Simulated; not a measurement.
# InGaAs2: Ta on a In site

What does Ta on a In site do to the electrons of InGaAs2 (R3m host)? The defect is relaxed in a supercell and its densities are compared with the perfect crystal's.

Method: DFT PBE, scalar-relativistic, plane waves, PAW.

### 1 Starting point

It takes space group R3m (No. 160, trigonal). Conventional cell: a = 4.229 Å, b = 4.229 Å, c = 20.702 Å, α = 90.00°, β = 90.00°, γ = 120.00°. In (site symmetry 3m) has 4 As at 2.62 to 2.68 Å in its first shell of neighbours. Ga (site symmetry 3m) has 4 As at 2.48 to 2.56 Å in its first shell of neighbours. As (site symmetry 3m) is surrounded by 1 Ga at 2.48 Å and 3 In at 2.62 Å. As (site symmetry 3m) is surrounded by 3 Ga at 2.56 Å and 1 In at 2.68 Å.

Structure file:

```cif
data_structure
_symmetry_space_group_name_H-M 'P 1'
_symmetry_Int_Tables_number 1
_cell_length_a 8.4577
_cell_length_b 14.0153
_cell_length_c 14.6491
_cell_angle_alpha 94.997
_cell_angle_beta 90.000
_cell_angle_gamma 98.677
_cell_volume 1709.91
loop_
_atom_site_label
_atom_site_type_symbol
_atom_site_fract_x
_atom_site_fract_y
_atom_site_fract_z
_atom_site_occupancy
In1 In 0.76568 0.06271 0.92189 1
In2 In 0.26568 0.06272 0.92189 1
In3 In 0.51568 0.06271 0.67189 1
In4 In 0.39068 0.56271 0.79689 1
In5 In 0.01568 0.06271 0.67189 1
In6 In 0.89068 0.56271 0.79689 1
In7 In 0.26568 0.06271 0.42189 1
In8 In 0.14068 0.56271 0.54689 1
In9 In 0.76568 0.06271 0.42189 1
In10 In 0.64068 0.56271 0.54689 1
In11 In 0.01568 0.06271 0.17189 1
In12 In 0.89068 0.56271 0.29689 1
In13 In 0.51568 0.06271 0.17189 1
In14 In 0.39068 0.56271 0.29689 1
In15 In 0.64068 0.56271 0.04689 1
In16 In 0.14068 0.56271 0.04689 1
Ga1 Ga 0.95320 0.81282 0.98440 1
Ga2 Ga 0.45320 0.81282 0.98440 1
Ga3 Ga 0.70320 0.81282 0.73440 1
Ga4 Ga 0.57820 0.31282 0.85940 1
Ga5 Ga 0.20320 0.81282 0.73440 1
Ga6 Ga 0.07820 0.31282 0.85940 1
Ga7 Ga 0.45320 0.81282 0.48440 1
Ga8 Ga 0.32820 0.31282 0.60940 1
Ga9 Ga 0.95320 0.81282 0.48440 1
Ga10 Ga 0.82820 0.31282 0.60940 1
Ga11 Ga 0.20320 0.81282 0.23440 1
Ga12 Ga 0.07820 0.31282 0.35940 1
Ga13 Ga 0.70320 0.81282 0.23440 1
Ga14 Ga 0.57820 0.31282 0.35940 1
Ga15 Ga 0.82820 0.31282 0.10940 1
Ga16 Ga 0.32820 0.31282 0.10940 1
As1 As 0.99822 0.99287 0.99941 1
As2 As 0.49822 0.99287 0.99941 1
As3 As 0.74822 0.99287 0.74941 1
As4 As 0.62322 0.49287 0.87441 1
As5 As 0.24822 0.99287 0.74941 1
As6 As 0.12322 0.49287 0.87441 1
As7 As 0.49822 0.99287 0.49941 1
As8 As 0.37322 0.49287 0.62441 1
As9 As 0.99822 0.99287 0.49941 1
As10 As 0.87322 0.49287 0.62441 1
As11 As 0.24822 0.99287 0.24941 1
As12 As 0.12322 0.49287 0.37441 1
As13 As 0.74822 0.99287 0.24941 1
As14 As 0.62322 0.49287 0.37441 1
As15 As 0.87322 0.49287 0.12441 1
As16 As 0.37322 0.49287 0.12441 1
As17 As 0.81415 0.25660 0.93805 1
As18 As 0.31415 0.25660 0.93805 1
As19 As 0.56415 0.25660 0.68805 1
As20 As 0.43915 0.75660 0.81305 1
As21 As 0.06415 0.25660 0.68805 1
As22 As 0.93915 0.75660 0.81305 1
As23 As 0.31415 0.25660 0.43805 1
As24 As 0.18915 0.75660 0.56305 1
As25 As 0.81415 0.25660 0.43805 1
As26 As 0.68915 0.75660 0.56305 1
As27 As 0.06415 0.25660 0.18805 1
As28 As 0.93915 0.75660 0.31305 1
As29 As 0.56415 0.25660 0.18805 1
As30 As 0.43915 0.75660 0.31305 1
As31 As 0.68915 0.75660 0.06305 1
As32 As 0.18915 0.75660 0.06305 1
```

The runs take a perfect supercell of 64 atoms; the defect goes to fractional position (0.766, 0.063, 0.922).

### 2 The perfect supercell

input.yaml reads:

```yaml
crystal:
  lattice:
    - [4.22883, 7.324548, 0.0]
    - [0.0, -2.441516, -13.801021]
    - [-12.68649, 7.324548, -1.0e-06]
  atoms:
    - { symbol: In, position: [0.765679, 0.062715, 0.921893] }
    - { symbol: In, position: [0.265679, 0.062715, 0.921893] }
    - { symbol: In, position: [0.515678, 0.062713, 0.671893] }
    - { symbol: In, position: [0.390678, 0.562713, 0.796893] }
    - { symbol: In, position: [0.015679, 0.062715, 0.671893] }
    - { symbol: In, position: [0.890679, 0.562715, 0.796893] }
    - { symbol: In, position: [0.265678, 0.062713, 0.421893] }
    - { symbol: In, position: [0.140678, 0.562713, 0.546893] }
    - { symbol: In, position: [0.765679, 0.062715, 0.421893] }
    - { symbol: In, position: [0.640679, 0.562715, 0.546893] }
    - { symbol: In, position: [0.015678, 0.062713, 0.171893] }
    - { symbol: In, position: [0.890678, 0.562713, 0.296893] }
    - { symbol: In, position: [0.515679, 0.062715, 0.171893] }
    - { symbol: In, position: [0.390679, 0.562715, 0.296893] }
    - { symbol: In, position: [0.640678, 0.562713, 0.046893] }
    - { symbol: In, position: [0.140679, 0.562715, 0.046893] }
    - { symbol: Ga, position: [0.953204, 0.812816, 0.984401] }
    - { symbol: Ga, position: [0.453204, 0.812815, 0.984401] }
    - { symbol: Ga, position: [0.703204, 0.812815, 0.734401] }
    - { symbol: Ga, position: [0.578204, 0.312816, 0.859401] }
    - { symbol: Ga, position: [0.203204, 0.812815, 0.734401] }
    - { symbol: Ga, position: [0.078204, 0.312816, 0.859401] }
    - { symbol: Ga, position: [0.453204, 0.812816, 0.484401] }
    - { symbol: Ga, position: [0.328204, 0.312816, 0.609401] }
    - { symbol: Ga, position: [0.953204, 0.812816, 0.484401] }
    - { symbol: Ga, position: [0.828204, 0.312816, 0.609401] }
    - { symbol: Ga, position: [0.203204, 0.812816, 0.234401] }
    - { symbol: Ga, position: [0.078204, 0.312816, 0.359401] }
    - { symbol: Ga, position: [0.703204, 0.812816, 0.234401] }
    - { symbol: Ga, position: [0.578204, 0.312816, 0.359401] }
    - { symbol: Ga, position: [0.828204, 0.312816, 0.109401] }
    - { symbol: Ga, position: [0.328204, 0.312816, 0.109401] }
    - { symbol: As, position: [0.998218, 0.992873, 0.999406] }
    - { symbol: As, position: [0.498218, 0.992873, 0.999406] }
    - { symbol: As, position: [0.748218, 0.992873, 0.749406] }
    - { symbol: As, position: [0.623218, 0.492873, 0.874406] }
    - { symbol: As, position: [0.248218, 0.992873, 0.749406] }
    - { symbol: As, position: [0.123218, 0.492873, 0.874406] }
    - { symbol: As, position: [0.498218, 0.992873, 0.499406] }
    - { symbol: As, position: [0.373218, 0.492873, 0.624406] }
    - { symbol: As, position: [0.998218, 0.992873, 0.499406] }
    - { symbol: As, position: [0.873218, 0.492873, 0.624406] }
    - { symbol: As, position: [0.248218, 0.992873, 0.249406] }
    - { symbol: As, position: [0.123218, 0.492873, 0.374406] }
    - { symbol: As, position: [0.748219, 0.992875, 0.249406] }
    - { symbol: As, position: [0.623219, 0.492875, 0.374406] }
    - { symbol: As, position: [0.873218, 0.492873, 0.124406] }
    - { symbol: As, position: [0.373218, 0.492873, 0.124406] }
    - { symbol: As, position: [0.814149, 0.256596, 0.93805] }
    - { symbol: As, position: [0.314149, 0.256596, 0.93805] }
    - { symbol: As, position: [0.564149, 0.256596, 0.68805] }
    - { symbol: As, position: [0.439149, 0.756596, 0.81305] }
    - { symbol: As, position: [0.064149, 0.256596, 0.68805] }
    - { symbol: As, position: [0.939149, 0.756596, 0.81305] }
    - { symbol: As, position: [0.314149, 0.256596, 0.43805] }
    - { symbol: As, position: [0.189149, 0.756596, 0.56305] }
    - { symbol: As, position: [0.814149, 0.256596, 0.43805] }
    - { symbol: As, position: [0.689149, 0.756596, 0.56305] }
    - { symbol: As, position: [0.064149, 0.256596, 0.18805] }
    - { symbol: As, position: [0.939149, 0.756596, 0.31305] }
    - { symbol: As, position: [0.564149, 0.256596, 0.18805] }
    - { symbol: As, position: [0.439149, 0.756596, 0.31305] }
    - { symbol: As, position: [0.689149, 0.756596, 0.06305] }
    - { symbol: As, position: [0.189149, 0.756596, 0.06305] }
basis:
  ecutwfc: 420
  fft_grid_basis: typed
kpoints:
  mp_grid: { grid: [2, 1, 1] }
hamiltonian:
  xc: pbe
  pseudopotentials: { kind: paw }
scf:
  occupations: { method: gaussian, width: 0.05 }
output:
  forces: true
  stress: false
  eigenvalues: true
  bader: false
  write_density: true
  volumetric_format: npy
```

Launch:

```sh
dft run input.yaml --threads 8 --pin off --max-ram 16384MiB --backend cpu --events-out ev --progress --plain --runs-dir out
```

The program printed, shortened:

```text
Warning: the atoms were moved onto the symmetric positions of the space group found under crystal.symmetry.tolerance 1.0e-5 (fractional; no operation is sought that the atoms, as they stand in a round, miss by more than twice it, and no atom is moved by as much as it), and the run uses [...]
Warning: RAYON_NUM_THREADS=8 ignored (pool sized by the plan → 8); use --threads N
[...]
Pseudopotentials: kind: paw
Pseudopotential: In, paw, valence charge 13, recommended cutoff 420 eV (normal), In.paw
Pseudopotential: Ga, paw, valence charge 13, recommended cutoff 420 eV (normal), Ga.paw
Pseudopotential: As, paw, valence charge 15, recommended cutoff 420 eV (normal), As.paw
Functional definition: PBE
[...]
Crystal: 64 atoms, lattice volume = 1709.906 Å³
[...]
SCF iter   8: F=-305506.101417 eV  HF=-305506.101417 eV  |F-HF|=6.22e-8  |Δ(HF+E_count)|=   9.59e-8  Δρ=1.37e-6  dr2=8.48e-8  ethr=1.12e-11  ⟨swp⟩=10.0  Hψ=5077  notcnv=0
[...]
SCF converged after 8 iterations
Free energy (F): -305506.101417 eV
[...]
E sigma→0 (E₀):  -305506.086683 eV
Entropy (-TS):   -0.029468 eV (-0.460 meV/atom)
Fermi energy:    7.245600 eV
[...]
--- Forces (eV/Å), atoms counted from 1 ---
  atom   1  In     0.02539262    -0.00634389    -0.15949841
  atom   2  In     0.02539262    -0.00634389    -0.15949841
  atom   3  In     0.02539262    -0.00634389    -0.15949841
  atom   4  In     0.02539262    -0.00634389    -0.15949841
  atom   5  In     0.02539262    -0.00634389    -0.15949841
  atom   6  In     0.02539262    -0.00634389    -0.15949841
  atom   7  In     0.02539262    -0.00634389    -0.15949841
  atom   8  In     0.02539262    -0.00634389    -0.15949841
[...]
--- Band table (eV) ---
[...]
```

It took 21 s on 8 threads of Arm Neoverse V2, shared host; peak memory 7.8 GiB.

### 3 Relaxing the defect cell

Atoms within 3.2 Å of the site are nudged at random by about 0.03 Å, and the nearest get small starting moments, so that symmetry and spin can break.

Changes to input.yaml since step 2:

```diff
@@ -6,3 +6,3 @@
   atoms:
-    - { symbol: In, position: [0.765679, 0.062715, 0.921893] }
+    - { symbol: Ta, position: [0.7660873257, 0.0623410892, 0.9230560316], spin: 0.5 }
     - { symbol: In, position: [0.265679, 0.062715, 0.921893] }
@@ -38,5 +38,5 @@
     - { symbol: Ga, position: [0.328204, 0.312816, 0.109401] }
-    - { symbol: As, position: [0.998218, 0.992873, 0.999406] }
-    - { symbol: As, position: [0.498218, 0.992873, 0.999406] }
-    - { symbol: As, position: [0.748218, 0.992873, 0.749406] }
+    - { symbol: As, position: [1.0014254423, 0.9920597477, 0.9981318096], spin: 0.5 }
+    - { symbol: As, position: [0.4973711671, 0.997712589, 1.0000168933], spin: 0.5 }
+    - { symbol: As, position: [0.7531325563, 0.9916307017, 0.7515717884], spin: 0.5 }
     - { symbol: As, position: [0.623218, 0.492873, 0.874406] }
@@ -54,3 +54,3 @@
     - { symbol: As, position: [0.373218, 0.492873, 0.124406] }
-    - { symbol: As, position: [0.814149, 0.256596, 0.93805] }
+    - { symbol: As, position: [0.8125506409, 0.254586603, 0.9363840438], spin: 0.5 }
     - { symbol: As, position: [0.314149, 0.256596, 0.93805] }
@@ -70,2 +70,4 @@
     - { symbol: As, position: [0.189149, 0.756596, 0.06305] }
+magnetization:
+  spin_polarized: true
 basis:
@@ -83,5 +85,10 @@
   stress: false
-  eigenvalues: true
+  eigenvalues: false
   bader: false
-  write_density: true
+  write_density: false
   volumetric_format: npy
+  populations: true
+relax:
+  adjacent_minimum: "off"
+  max_steps: 30
+  f_tol: 0.05
```

Launch:

```sh
dft run input.yaml --threads 8 --pin off --max-ram 16384MiB --backend cpu --events-out ev --progress --plain --runs-dir out
```

The program printed:

```text
settings of this run that can trade accuracy for cost: output.eigenvalues: false. Do not mix this run's numbers with those of runs without the same settings; the input reference describes each key
Warning: RAYON_NUM_THREADS=8 ignored (pool sized by the plan → 8); use --threads N
Engine: dft, aarch64-unknown-linux-gnu
[... 1 set-up line as earlier in the session ...]
Pseudopotential: Ta, paw, valence charge 13, recommended cutoff 420 eV (normal), Ta.paw
[... 4 set-up lines as earlier in the session ...]
  parameter kappa = 0.804
  parameter beta = 0.06672455060314922
  exchange = pbe_x(kappa = kappa, mu = beta*pi^2/3)
  correlation = pbe_c(beta = beta)
Crystal: 64 atoms, lattice volume = 1709.906 Å³
Basis set: ecut = 420 eV, 33435 PW (Γ), exchange–correlation on 120×192×200 points (8 copies of the dense FFT grid, shifted against one another)
Bands: 540, of which v1, the nominal top of the filled ones, is band 448 counted from 1 (447 counted from 0)
Symmetry: 1 space group operations
Space group: P1 (ITA 1), of the structure as read, at distance tolerance 1.2e-4 Å
Magnetic group: BNS 1.1 (UNI 1), of the structure as read, at distance tolerance 1.2e-4 Å
k-points: 2
Non-local potential: Ta, projectors of the file, l = 0: 3, l = 1: 2, l = 2: 2, l = 3: 1
Non-local potential: In, projectors of the file, l = 0: 2, l = 1: 2, l = 2: 2, l = 3: 2
Non-local potential: Ga, projectors of the file, l = 0: 2, l = 1: 2, l = 2: 3, l = 3: 1
Non-local potential: As, projectors of the file, l = 0: 2, l = 1: 2, l = 2: 3, l = 3: 1
PAW form: soft (Blöchl's): semilocal exchange-correlation on the pseudo side does not see the compensation charge
PAW one-centre angular grid: Ta, 590 points (default); XC on 64 Gauss nodes
PAW one-centre angular grid: In, 590 points (default); XC on 64 Gauss nodes
PAW one-centre angular grid: Ga, 590 points (default); XC on 64 Gauss nodes
PAW one-centre angular grid: As, 590 points (default); XC on 64 Gauss nodes
Initial density: superposition of atomic densities (chi_scale 0.1, normalization cell, long waves kept (reshape's long-wave potential 0.25 eV rms))
Starting moments: Σ|m| = 2.5 μB on 5 of 64 sites
Initial wavefunctions: pseudopotential atomic-orbital guess
Functional: x = pbe(κ = 0.804, μ = 0.2195149727645171), c = pbe(β = 0.06672455060314922)
SCF iter   1: F=—  HF=-309840.253867 eV  |F-HF|=—  |Δ(HF+E_count)|=         —  Δρ=1.66e-2 (↑1.61e-2 ↓1.66e-2)  dr2=3.26e1  dr2_m=7.57e-2  M=0.783 μB ∫|m|=0.974 μB  β_m=0.30  ethr=3.10e-3  ⟨swp⟩=6.0  Hψ=7502  notcnv=0  defer=2
Mixer restart at iter 1: flushing history
preconditioner: auto → Resta (q_TF=auto, 2.450 Å⁻¹)  ε∞=3.6  [insulator: Δε(μ)=0.218 eV  Ē_g=13.254 eV  σ=0.050 eV  W_gap=0.56  n_scr=428 (ndim 8)  ℏωp=21.4 eV  f_vac=0.012  D(μ)=14.96/eV (n_scr^D=56)  ε∞_Penn≈3.6]
spin=Collinear: Resta preconditioning applied to the charge; magnetization (m = ρ↑ − ρ↓) channel mixes plain (no charge-response kernel on spin).
SCF iter   2: F=—  HF=-309838.162775 eV  |F-HF|=—  |Δ(HF+E_count)|=    2.09e0  Δρ=1.20e-2 (↑1.16e-2 ↓1.20e-2)  dr2=1.23e1  dr2_m=4.55e-2  M=0.877 μB ∫|m|=0.987 μB  β_m=0.53  ethr=3.10e-3  ⟨swp⟩=2.8  Hψ=2514  notcnv=0  defer=345
SCF iter   3: F=—  HF=-309838.650523 eV  |F-HF|=—  |Δ(HF+E_count)|=   4.88e-1  Δρ=4.19e-3 (↑3.91e-3 ↓4.19e-3)  dr2=1.41e0  dr2_m=9.19e-3  M=0.997 μB ∫|m|=1.043 μB  β_m=0.62  ethr=1.37e-3  ⟨swp⟩=2.0  Hψ=2588  notcnv=0  defer=345
SCF iter   4: F=—  HF=-309838.824648 eV  |F-HF|=—  |Δ(HF+E_count)|=   1.74e-1  Δρ=1.41e-3 (↑1.26e-3 ↓1.41e-3)  dr2=2.07e-1  dr2_m=1.88e-3  M=1.000 μB ∫|m|=1.102 μB  β_m=0.68  ethr=1.57e-4  ⟨swp⟩=2.2  Hψ=3481  notcnv=0  defer=346
[... 148 lines left out ...]
    - { symbol: As, position: [0.9973379176901287, 0.9914823118181435, 0.500080970579531] }
    - { symbol: As, position: [0.8726277975391177, 0.49183643023913226, 0.6242361556881514] }
    - { symbol: As, position: [0.24927956470288543, 0.9934122444620566, 0.2464960303585969] }
    - { symbol: As, position: [0.12297502349333354, 0.4922272655821451, 0.37449728253464554] }
    - { symbol: As, position: [0.7488303910845967, 0.9916055343454576, 0.2494168511820214] }
    - { symbol: As, position: [0.6229394450303176, 0.49349077298041066, 0.3748223645888445] }
    - { symbol: As, position: [0.8727887726200497, 0.49326339546501063, 0.12423828221395086] }
    - { symbol: As, position: [0.37140445805691025, 0.49378386121773826, 0.1250077524633707] }
    - { symbol: As, position: [0.8125353885204756, 0.25208780504022305, 0.9388689366585481] }
    - { symbol: As, position: [0.3140555640697644, 0.2570800830133911, 0.9388366934940489] }
    - { symbol: As, position: [0.5644952438365299, 0.25787740007188975, 0.6876408853454609] }
    - { symbol: As, position: [0.4391577295173892, 0.7552712439111441, 0.8132514303100793] }
    - { symbol: As, position: [0.06427191928994103, 0.2576338227834067, 0.6875750088202507] }
    - { symbol: As, position: [0.9404120265352676, 0.7560667577001083, 0.8127935234846778] }
    - { symbol: As, position: [0.31431246667901663, 0.25800656541684786, 0.4380420338644224] }
    - { symbol: As, position: [0.18936758095572115, 0.7565896289079395, 0.5627923987303247] }
    - { symbol: As, position: [0.8140749954099377, 0.25774859310697423, 0.437975884899122] }
    - { symbol: As, position: [0.6895087138052154, 0.7582075747827439, 0.563566732773409] }
    - { symbol: As, position: [0.06497043556675888, 0.2588256198651042, 0.18855395954805945] }
    - { symbol: As, position: [0.940249110909597, 0.757975893651736, 0.31330691898613444] }
    - { symbol: As, position: [0.5639513144283974, 0.2597712698138312, 0.18856256918450492] }
    - { symbol: As, position: [0.43922116113977405, 0.7585111485084302, 0.3134462315247268] }
    - { symbol: As, position: [0.6896819327061994, 0.7574829211043616, 0.06420040354370303] }
    - { symbol: As, position: [0.18973190507036133, 0.7609339386717268, 0.062435925747169246] }
--- Löwdin populations: 64 sites ---
  site symbol       q [e]    m [muB]
     0     Ta     12.2868     0.3416
     1     In     12.7712     0.0579
     2     In     12.7299     0.0040
     3     In     12.7232    -0.0009
     4     In     12.7303     0.0042
     5     In     12.7227     0.0011
     6     In     12.7228     0.0010
     7     In     12.7222    -0.0001
     8     In     12.7269    -0.0003
     9     In     12.7211     0.0001
    10     In     12.7294     0.0037
    11     In     12.7232     0.0010
    12     In     12.7287     0.0042
    13     In     12.7233     0.0001
    14     In     12.7232    -0.0002
    15     In     12.7214     0.0008
    16     Ga     12.9437     0.0029
    17     Ga     12.9411     0.0011
    18     Ga     12.9429     0.0107
    19     Ga     12.9393     0.0043
    20     Ga     12.9345    -0.0001
    21     Ga     12.9357     0.0036
    22     Ga     12.9361    -0.0002
    23     Ga     12.9302    -0.0009
    24     Ga     12.9357     0.0002
    25     Ga     12.9318    -0.0008
    26     Ga     12.9390     0.0017
    27     Ga     12.9317    -0.0009
    28     Ga     12.9337    -0.0005
    29     Ga     12.9318    -0.0010
    30     Ga     12.9412     0.0081
    31     Ga     12.9327    -0.0007
    32     As     15.2146    -0.0165
    33     As     15.2128    -0.0163
    34     As     15.2317    -0.0150
    35     As     15.1945    -0.0014
    36     As     15.1898     0.0216
    37     As     15.1944    -0.0006
    38     As     15.1911    -0.0008
    39     As     15.2020     0.0001
    40     As     15.1893    -0.0013
    41     As     15.2017    -0.0007
    42     As     15.1823     0.0011
    43     As     15.2015    -0.0004
    44     As     15.1976     0.0075
    45     As     15.1993    -0.0003
    46     As     15.1946     0.0022
    47     As     15.2011    -0.0003
    48     As     15.1774    -0.0104
    49     As     15.0818     0.0124
    50     As     15.0833    -0.0001
    51     As     15.0717     0.0026
    52     As     15.0831    -0.0000
    53     As     15.0734     0.0009
    54     As     15.0825     0.0006
    55     As     15.0794     0.0001
    56     As     15.0819    -0.0002
    57     As     15.0751     0.0022
    58     As     15.0813     0.0005
    59     As     15.0788    -0.0001
    60     As     15.0782     0.0001
    61     As     15.0802    -0.0001
    62     As     15.0737     0.0005
    63     As     15.0704    -0.0002
  spilling = 0.001409 (of n_electrons = 896.000000)
settings of this run that can trade accuracy for cost: output.eigenvalues: false. Do not mix this run's numbers with those of runs without the same settings; the input reference describes each key
```

Wall time 4.9 min (8 threads of Arm Neoverse V2, shared host); peak memory 11 GiB.

| step | energy from step 1 (eV) | largest force component (eV/Å) |
| --- | --- | --- |
| 1 | 0.000 | 1.422 |
| 2 | -0.466 | 0.516 |
| 3 | -0.527 | 0.053 |
| 4 | -0.531 | 0.017 |

(Continued in part 2 of 3.)
